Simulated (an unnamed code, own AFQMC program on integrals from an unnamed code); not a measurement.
# WN (doublet): quantum Monte Carlo beside coupled cluster at distance W1–N2 = 3.053 Å, def2-SVP

How near does AFQMC come to the top of the ladder for WN (doublet)?

Computed with the unnamed code, Gaussian basis, and an in-house AFQMC program on its integrals; all values are calculated. Level: def2-SVP, frozen cores.

The runs, in order: PBE (unrestricted); r2SCAN (unrestricted); PBE0 (unrestricted); B3LYP (unrestricted); wB97M-V (unrestricted); B2PLYP (unrestricted); CCSD(T) on UHF; Phaseless AFQMC, CISD trial on UHF.

15 further runs of the same task are left out: 1 for a known fault of the program, 7 that didn't finish, 7 set aside as unsound or not needed. Runs told in other sessions of the task aren't counted.

## (1) The geometry

The geometry derives from a PBE0/def2-TZVP stationary point (not a proven minimum). One bond is set to the value named and the two fragments are kept rigid. No spin-orbit coupling is included. Elements past krypton take def2 core potentials.

2 atoms, charge 0, spin multiplicity 2.

Atoms are counted from 1 here; the program's logs count them from 0.

No contacts short enough for the rule that draws bonds.

## (2) PBE (unrestricted)

Input file in.yaml:

```yaml
crystal:
  periodic: [false, false, false]
  atoms:
    - {symbol: W, position_ang: [0.000000, 0.000000, 0.000000]}
    - {symbol: N, position_ang: [0.000000, 0.000000, 3.053000]}
basis:
  gaussian: {orbitals: def2-SVP}
magnetization: {spin_polarized: true, initial_magnetization: 1}
hamiltonian: {xc: {name: PBE}}
output: {orbitals: {seedname: orbitals}}
```

On the command line:

```sh
> dft run in.yaml --threads 1 --pin off --events-out ev --progress --plain --max-ram 1382MiB
```

The program printed:

```text
Functional definition: PBE
  name "PBE"
  cite "Perdew, Burke & Ernzerhof, Phys. Rev. Lett. 77, 3865 (1996) doi:10.1103/PhysRevLett.77.3865"
  parent pbe
  parameter kappa = 0.804
  parameter beta = 0.06672455060314922
  exchange = pbe_x(kappa = kappa, mu = beta*pi^2/3)
  correlation = pbe_c(beta = beta)
479 factors; their error is unknown
mean field evaluation 1: about -3238.5287 eV, gradient 8.7e1 eV
mean field evaluation 2: about -2918.0700 eV, gradient 1.2e2 eV
mean field evaluation 4: about -3199.2670 eV, gradient 1.0e2 eV
mean field evaluation 8: about -3301.1790 eV, gradient 1.2e0 eV
mean field evaluation 16: about -3304.0171 eV, gradient 2.7e0 eV
mean field evaluation 32: about -3210.9135 eV, gradient 3.4e1 eV
mean field evaluation 64: about -3304.0419 eV, gradient 3.1e0 eV
mean field evaluation 96: about -3299.2709 eV, gradient 1.3e1 eV
mean field evaluation 128: about -3304.3057 eV, gradient 1.2e0 eV
mean field evaluation 160: about -3303.9305 eV, gradient 2.4e-1 eV
mean field evaluation 192: about -3303.7651 eV, gradient 3.2e0 eV
mean field evaluation 224: about -3304.1261 eV, gradient 5.2e0 eV
mean field evaluation 256: about -3304.3331 eV, gradient 4.0e-1 eV
mean field evaluation 288: about -3301.2972 eV, gradient 7.0e0 eV
mean field evaluation 320: about -3304.3701 eV, gradient 1.9e-1 eV
mean field evaluation 352: about -3303.9610 eV, gradient 2.0e0 eV
mean field evaluation 384: about -3304.1381 eV, gradient 2.8e-3 eV
mean field -3304.37807185 eV, -121.4336543527 hartree, gradient 1.6e-6 eV, S^2 3.937891; 18 other end points of the search recorded, 0 dependent functions left out
reference -3304.37810331 eV, -121.4336555088 hartree; 11, 10 occupied and 35, 36 virtual orbitals, 479 factors
Total energy: -3304.37810331 eV, -121.4336555088 hartree
```

Wall time 43 s (1 thread of Intel Xeon Platinum 8175M at 2.50GHz (Skylake/Cascade Lake), shared host).

From the report: ⟨S²⟩ of the determinant 3.938 (pure doublet: 0.75). The determinant of PBE (⟨S²⟩ 3.94) is far from a pure spin state, so its energy mixes those of several spin states; that is harmless only where they are near-degenerate.

## (3) r2SCAN (unrestricted)

Changes to in.yaml since step 2:

```diff
@@ -8,3 +8,2 @@
 magnetization: {spin_polarized: true, initial_magnetization: 1}
-hamiltonian: {xc: {name: PBE}}
-output: {orbitals: {seedname: orbitals}}
+hamiltonian: {xc: {name: r2SCAN}}
```

The command is unchanged.

The program printed, cut to the lines that bear on the results:

```text
Functional definition: r2SCAN
  name "r2SCAN"
  cite "Furness, Kaplan, Ning, Perdew & Sun, J. Phys. Chem. Lett. 11, 8208 (2020) doi:10.1021/acs.jpclett.0c02405"
  cite "Furness, Kaplan, Ning, Perdew & Sun, J. Phys. Chem. Lett. 11, 9248 (2020) doi:10.1021/acs.jpclett.0c03077"
  parent r2scan
[...]
479 factors; their error is unknown
[...]
mean field -3305.76100158 eV, -121.4844760827 hartree, gradient 8.9e-7 eV, S^2 4.187231; 26 other end points of the search recorded, 0 dependent functions left out
reference -3305.76101801 eV, -121.4844766866 hartree; 11, 10 occupied and 35, 36 virtual orbitals, 479 factors
Total energy: -3305.76101801 eV, -121.4844766866 hartree
```

It took 1.7 min on 1 thread of Intel Xeon Platinum 8175M at 2.50GHz (Skylake/Cascade Lake), shared host.

From the report: ⟨S²⟩ of the determinant 4.187 (pure doublet: 0.75). The determinant of r2SCAN (⟨S²⟩ 4.19) is far from a pure spin state, so its energy mixes those of several spin states; that is harmless only where they are near-degenerate.

## (4) PBE0 (unrestricted)

Changes to in.yaml since step 3:

```diff
@@ -8,2 +8,3 @@
 magnetization: {spin_polarized: true, initial_magnetization: 1}
-hamiltonian: {xc: {name: r2SCAN}}
+hamiltonian: {xc: {name: PBE0}}
+output: {orbitals: {seedname: orbitals}}
```

Launched as before.

The program printed, cut to the lines that bear on the results:

```text
Functional definition: PBE0
  name "PBE0"
  cite "Adamo & Barone, J. Chem. Phys. 110, 6158 (1999) doi:10.1063/1.478522"
  cite "Perdew, Burke & Ernzerhof, Phys. Rev. Lett. 77, 3865 (1996) doi:10.1103/PhysRevLett.77.3865"
  parent pbe
[...]
457 factors; integrals over basis functions are off by at most 5.1e-4 eV
[...]
mean field -3303.38204470 eV, -121.3970510300 hartree, gradient 8.9e-6 eV, S^2 4.058436; 21 other end points of the search recorded, 0 dependent functions left out
reference -3303.38206782 eV, -121.3970518797 hartree; 11, 10 occupied and 35, 36 virtual orbitals, 457 factors
Total energy: -3303.38206782 eV, -121.3970518797 hartree
```

It took 46 s on 1 thread of Intel Xeon Platinum 8175M at 2.50GHz (Skylake/Cascade Lake), shared host.

From the report: ⟨S²⟩ of the determinant 4.058 (pure doublet: 0.75). The determinant of PBE0 (⟨S²⟩ 4.06) is far from a pure spin state, so its energy mixes those of several spin states; that is harmless only where they are near-degenerate.

## (5) B3LYP (unrestricted)

Changes to in.yaml since step 4:

```diff
@@ -8,3 +8,2 @@
 magnetization: {spin_polarized: true, initial_magnetization: 1}
-hamiltonian: {xc: {name: PBE0}}
-output: {orbitals: {seedname: orbitals}}
+hamiltonian: {xc: {name: B3LYP}}
```

The command is unchanged.

The program printed, cut to the lines that bear on the results:

```text
Functional definition: B3LYP
  name "B3LYP"
  cite "Stephens, Devlin, Chabalowski & Frisch, J. Phys. Chem. 98, 11623 (1994) doi:10.1021/j100096a001"
  cite "Becke, Phys. Rev. A 38, 3098 (1988) doi:10.1103/PhysRevA.38.3098"
  cite "Lee, Yang & Parr, Phys. Rev. B 37, 785 (1988) doi:10.1103/PhysRevB.37.785"
  cite "Vosko, Wilk & Nusair, Can. J. Phys. 58, 1200 (1980) doi:10.1139/p80-159"
[...]
457 factors; integrals over basis functions are off by at most 5.1e-4 eV
[...]
mean field -3306.00316838 eV, -121.4933755485 hartree, gradient 1.8e-6 eV, S^2 3.869743; 25 other end points of the search recorded, 0 dependent functions left out
reference -3306.00334494 eV, -121.4933820371 hartree; 11, 10 occupied and 35, 36 virtual orbitals, 457 factors
Total energy: -3306.00334494 eV, -121.4933820371 hartree
```

It took 47 s on 1 thread of Intel Xeon Platinum 8175M at 2.50GHz (Skylake/Cascade Lake), shared host.

From the report: ⟨S²⟩ of the determinant 3.870 (pure doublet: 0.75). The determinant of B3LYP (⟨S²⟩ 3.87) is far from a pure spin state, so its energy mixes those of several spin states; that is harmless only where they are near-degenerate.

## (6) wB97M-V (unrestricted)

Changes to in.yaml since step 5:

```diff
@@ -8,2 +8,3 @@
 magnetization: {spin_polarized: true, initial_magnetization: 1}
-hamiltonian: {xc: {name: B3LYP}}
+hamiltonian: {xc: {name: wB97M-V}}
+output: {orbitals: {seedname: orbitals}}
```

Same command.

The program printed, cut to the lines that bear on the results:

```text
Functional definition: wB97M-V
  name "wB97M-V"
  cite "Mardirossian & Head-Gordon, J. Chem. Phys. 144, 214110 (2016) doi:10.1063/1.4952647"
  cite "Becke, J. Chem. Phys. 107, 8554 (1997) doi:10.1063/1.475007"
  cite "Vydrov & Van Voorhis, J. Chem. Phys. 133, 244103 (2010) doi:10.1063/1.3521275"
  # Of w^i u^j: cxij and so on, Table III.
[...]
  gx(w, u) = 1 - cx + cx01*u + cx10*w
  gss(w, u) = css00 + css04*u^4 + css10*w + css20*w^2 + css43*w^4*u^3
  gos(w, u) = cos00 + cos10*w + (cos20 + cos21*u)*w^2 + (cos60 + cos61*u)*w^6
[...]
      + integral(e_c_pw_mod_opposite_spin*gos(b97_w_opposite, b97_u_opposite)) + vv10(b, c)
457 factors; integrals over basis functions are off by at most 5.1e-4 eV
107 factors; integrals over basis functions are off by at most 8.0e-4 eV
[...]
mean field -3302.47892438 eV, -121.3638619705 hartree, gradient 2.1e-6 eV, S^2 3.790410; 20 other end points of the search recorded, 0 dependent functions left out
reference -3302.47896097 eV, -121.3638633149 hartree; 11, 10 occupied and 35, 36 virtual orbitals, 457 factors
Total energy: -3302.47896097 eV, -121.3638633149 hartree
```

It took 3.8 min on 1 thread of Intel Xeon Platinum 8175M at 2.50GHz (Skylake/Cascade Lake), shared host; peak memory 0.26 GiB.

From the report: ⟨S²⟩ of the determinant 3.790 (pure doublet: 0.75). The determinant of wB97M-V (⟨S²⟩ 3.79) is far from a pure spin state, so its energy mixes those of several spin states; that is harmless only where they are near-degenerate.

## (7) B2PLYP (unrestricted)

Changes to in.yaml since step 6:

```diff
@@ -8,3 +8,3 @@
 magnetization: {spin_polarized: true, initial_magnetization: 1}
-hamiltonian: {xc: {name: wB97M-V}}
-output: {orbitals: {seedname: orbitals}}
+hamiltonian: {xc: {name: B2PLYP}}
+correlation: {electrons: outside_noble_gas}
```

Same command.

The program printed, cut to the lines that bear on the results:

```text
Functional definition: B2PLYP
  name "B2PLYP"
  cite "Grimme, J. Chem. Phys. 124, 034108 (2006) doi:10.1063/1.2148954"
  cite "Becke, Phys. Rev. A 38, 3098 (1988) doi:10.1103/PhysRevA.38.3098"
  cite "Lee, Yang & Parr, Phys. Rev. B 37, 785 (1988) doi:10.1103/PhysRevB.37.785"
[...]
457 factors; integrals over basis functions are off by at most 5.1e-4 eV
[...]
mean field -3297.13232659 eV, -121.1673781254 hartree, gradient 1.5e-7 eV, S^2 3.944443; 25 other end points of the search recorded, 0 dependent functions left out
5 core orbitals not correlated: weight in the atoms' cores, before any rotation towards them, 1.000 or more for the frozen orbitals, at most 0.000 for the correlated occupied ones
reference -3297.13243781 eV, -121.1673822128 hartree; 6, 5 occupied and 35, 36 virtual orbitals, 457 factors
second order -4.74681633 eV of doubles, -0.00000000 eV of singles
Total energy: -3298.41407822 eV, -121.2144816291 hartree
```

Run time: 79 s. Hardware: 1 thread of Intel Xeon Platinum 8175M at 2.50GHz (Skylake/Cascade Lake), shared host.

From the report: ⟨S²⟩ of the determinant 3.944 (pure doublet: 0.75). The determinant of B2PLYP (⟨S²⟩ 3.94) is far from a pure spin state, so its energy mixes those of several spin states; that is harmless only where they are near-degenerate.

## (8) CCSD(T) on UHF

Changes to in.yaml since step 7:

```diff
@@ -8,3 +8,2 @@
 magnetization: {spin_polarized: true, initial_magnetization: 1}
-hamiltonian: {xc: {name: B2PLYP}}
-correlation: {electrons: outside_noble_gas}
+correlation: {method: ccsd_t, electrons: outside_noble_gas, hamiltonian_folder: ham}
```

Launched as before.

The program printed, cut to the lines that bear on the results:

```text
Functional definition: HF
  name "HF"
  cite "Fock, Z. Phys. 61, 126 (1930) doi:10.1007/BF01340294"
  parent pbe
[...]
457 factors; integrals over basis functions are off by at most 5.1e-4 eV
[...]
mean field -3283.01446748 eV, -120.6485563728 hartree, gradient 5.8e-8 eV, S^2 4.042195; 44 other end points of the search recorded, 0 dependent functions left out
determinant -3283.01446748 eV, -120.6485563728 hartree, with singles and doubles -3287.56806482 eV, -120.8158979886 hartree
determinant -3282.91902201 eV, -120.6450488163 hartree, with singles and doubles -3287.50921186 eV, -120.8137351820 hartree
determinant -3282.88506904 eV, -120.6438010677 hartree, with singles and doubles -3287.38768793 eV, -120.8092692601 hartree
determinant -3282.85956144 eV, -120.6428636808 hartree, with singles and doubles -3287.40894863 eV, -120.8100505765 hartree
[...]
determinant -3282.91902201 eV, -120.6450488163 hartree, with singles and doubles -3287.51509721 eV, -120.8139514648 hartree
determinant -3282.88506904 eV, -120.6438010677 hartree, with singles and doubles -3287.39573160 eV, -120.8095648593 hartree
determinant -3282.85956144 eV, -120.6428636808 hartree, with singles and doubles -3287.56244740 eV, -120.8156915520 hartree
determinant -3282.85635883 eV, -120.6427459870 hartree, with singles and doubles -3287.43810363 eV, -120.8111220030 hartree
5 core orbitals not correlated: weight in the atoms' cores, before any rotation towards them, 0.999 or more for the frozen orbitals, at most 0.000 for the correlated occupied ones
reference -3283.01446748 eV, -120.6485563728 hartree; 6, 5 occupied and 35, 36 virtual orbitals, 457 factors
second order -3.77135434 eV of doubles, -0.00000000 eV of singles
cycle   1  -4.61827795 eV  change    2.5e-8 eV  update   4.9e-6
perturbative correction -0.19060351 eV, -0.0070045498 hartree
Total energy: -3287.82334895 eV, -120.8252795070 hartree
```

Run time: 65 s. Hardware: 1 thread of Intel Xeon Platinum 8175M at 2.50GHz (Skylake/Cascade Lake), shared host.

From the report: ⟨S²⟩ of the determinant 4.042 (pure doublet: 0.75); correlation -4.8089 eV; T1 0.053; largest double amplitude 0.22. The determinant of CCSD(T) (⟨S²⟩ 4.04) is far from a pure spin state, so its energy mixes those of several spin states; high orders of coupled cluster remove much of that, low ones don't.

This run also writes the integrals to the folder ham.

## (9) Phaseless AFQMC, CISD trial on UHF

It reads the integrals that the CCSD(T) run on this determinant wrote.

On the command line:

```sh
> afqmc ham --method phaseless --trial cisd --walkers 60 --populations 1 --least-time 40 --time-step 0.005 --steps-per-block 50 --equilibration-blocks 40 --max-blocks 300 --target-error 0.0008 --factor-cut 1e-05 --start spin_pure --seed 1987 --release-times 0.24,0.6,1.2,2,3,4.2 --release-step 0.04 --release-every 4 --taylor-order 6
```

The program printed:

```text
orbitals 41  electrons 6 5  factors 313 of 457
reference energy -120.64855637 Eh
CCSD correlation -0.16971801 Eh in 32 cycles, weight of the determinant in the CISD state 0.7736
energy of the start -120.813316 Eh
 block  time / (1/Eh)  mean weight  energy / Eh
     1     0.250  0.9987  -120.813425
     2     0.500  1.0004  -120.815554
     3     0.750  1.0009  -120.816960
     4     1.000  0.9991  -120.820752
     5     1.250  1.0019  -120.823467
     6     1.500  1.0011  -120.822102
     7     1.750  1.0009  -120.821692
     8     2.000  0.9991  -120.824861
     9     2.250  1.0007  -120.822929
    10     2.500  0.9983  -120.822512
    13     3.250  0.9995  -120.820979
    17     4.250  0.9979  -120.822093
    21     5.250  0.9991  -120.824665
    25     6.250  1.0015  -120.821439
    29     7.250  0.9965  -120.829283
    33     8.250  1.0005  -120.828329
    37     9.250  1.0007  -120.825267
    41    10.250  1.0010  -120.821018
    45    11.250  1.0005  -120.820649
    49    12.250  0.9999  -120.815896
    53    13.250  0.9975  -120.818929
    57    14.250  0.9994  -120.829634
    61    15.250  1.0022  -120.825081
    65    16.250  1.0013  -120.824097
    69    17.250  0.9980  -120.824513
    73    18.250  1.0008  -120.823372
    77    19.250  0.9990  -120.826276
    81    20.250  1.0013  -120.818906
    85    21.250  1.0005  -120.827230
    89    22.250  0.9988  -120.823269
    93    23.250  1.0053  -120.823429
    97    24.250  0.9980  -120.820379
   101    25.250  0.9943  -120.817885
   105    26.250  1.0015  -120.822110
   109    27.250  1.0017  -120.814578
   113    28.250  1.0011  -120.819377
   117    29.250  0.9986  -120.821746
   121    30.250  0.9977  -120.819853
   125    31.250  1.0044  -120.818254
   129    32.250  0.9994  -120.825072
   133    33.250  1.0014  -120.815316
   137    34.250  1.0012  -120.820626
   141    35.250  1.0048  -120.821982
   145    36.250  1.0008  -120.821828
   149    37.250  1.0007  -120.821512
   153    38.250  0.9993  -120.823584
   157    39.250  0.9966  -120.821824
   161    40.250  0.9994  -120.821668
   165    41.250  1.0014  -120.819267
   169    42.250  1.0006  -120.819343
   173    43.250  1.0018  -120.813451
   177    44.250  0.9998  -120.829439
   181    45.250  1.0019  -120.822999
blocks merged  error / Eh  count
     1  0.000363  143
     2  0.000468  71
     4  0.000563  35
     8  0.000677  17
    16  0.000727  8
released: time / (1/Eh)  energy / Eh  error  mean overlap
  0.24  -120.822017  0.001033  1.0007
  0.60  -120.820565  0.000919  1.0206
  1.20  -120.822786  0.001265  1.0026
  2.00  -120.823261  0.001334  1.0297
  3.00  -120.826445  0.005100  0.9345
  4.20  -120.832006  0.006522  0.9345
energy -120.821535 +/- 0.000677 Eh
```

Energy -3287.7215 ± 0.0184 eV. Caveats: constraint bias not in the error.

## (10) All levels side by side

On the UHF determinant, counted from CCSD(T) (a yardstick, not exact):

```csv
level,energy (eV),from CCSD(T) (kJ/mol),statistical error (kJ/mol)
HF,-3283.0145,+464.0,
MP2,-3286.7858,+100.1,
CCSD,-3287.6327,+18.4,
CCSD(T),-3287.8233,0.0,
"Phaseless AFQMC, CISD trial, step 0.005, 60 walkers",-3287.7215,+9.8,1.8
```

The functionals' totals stand on their own zeros and serve differences with other points: PBE -3304.378 eV; r2SCAN -3305.761 eV; PBE0 -3303.382 eV; B3LYP -3306.003 eV; wB97M-V -3302.479 eV; B2PLYP -3298.414 eV.

## (11) Results

| quantity | value |
| --- | --- |
| Phaseless AFQMC, CISD trial on UHF from CCSD(T) | +9.8 ± 1.8 kJ/mol |

On UHF the phaseless walk with the CISD trial lies +9.8 kJ/mol from CCSD(T), 6 times its error bar. Error bars are statistical and leave out the constraint, the time step and what remains of the start. W carries a core potential, and spin-orbit coupling is left out.
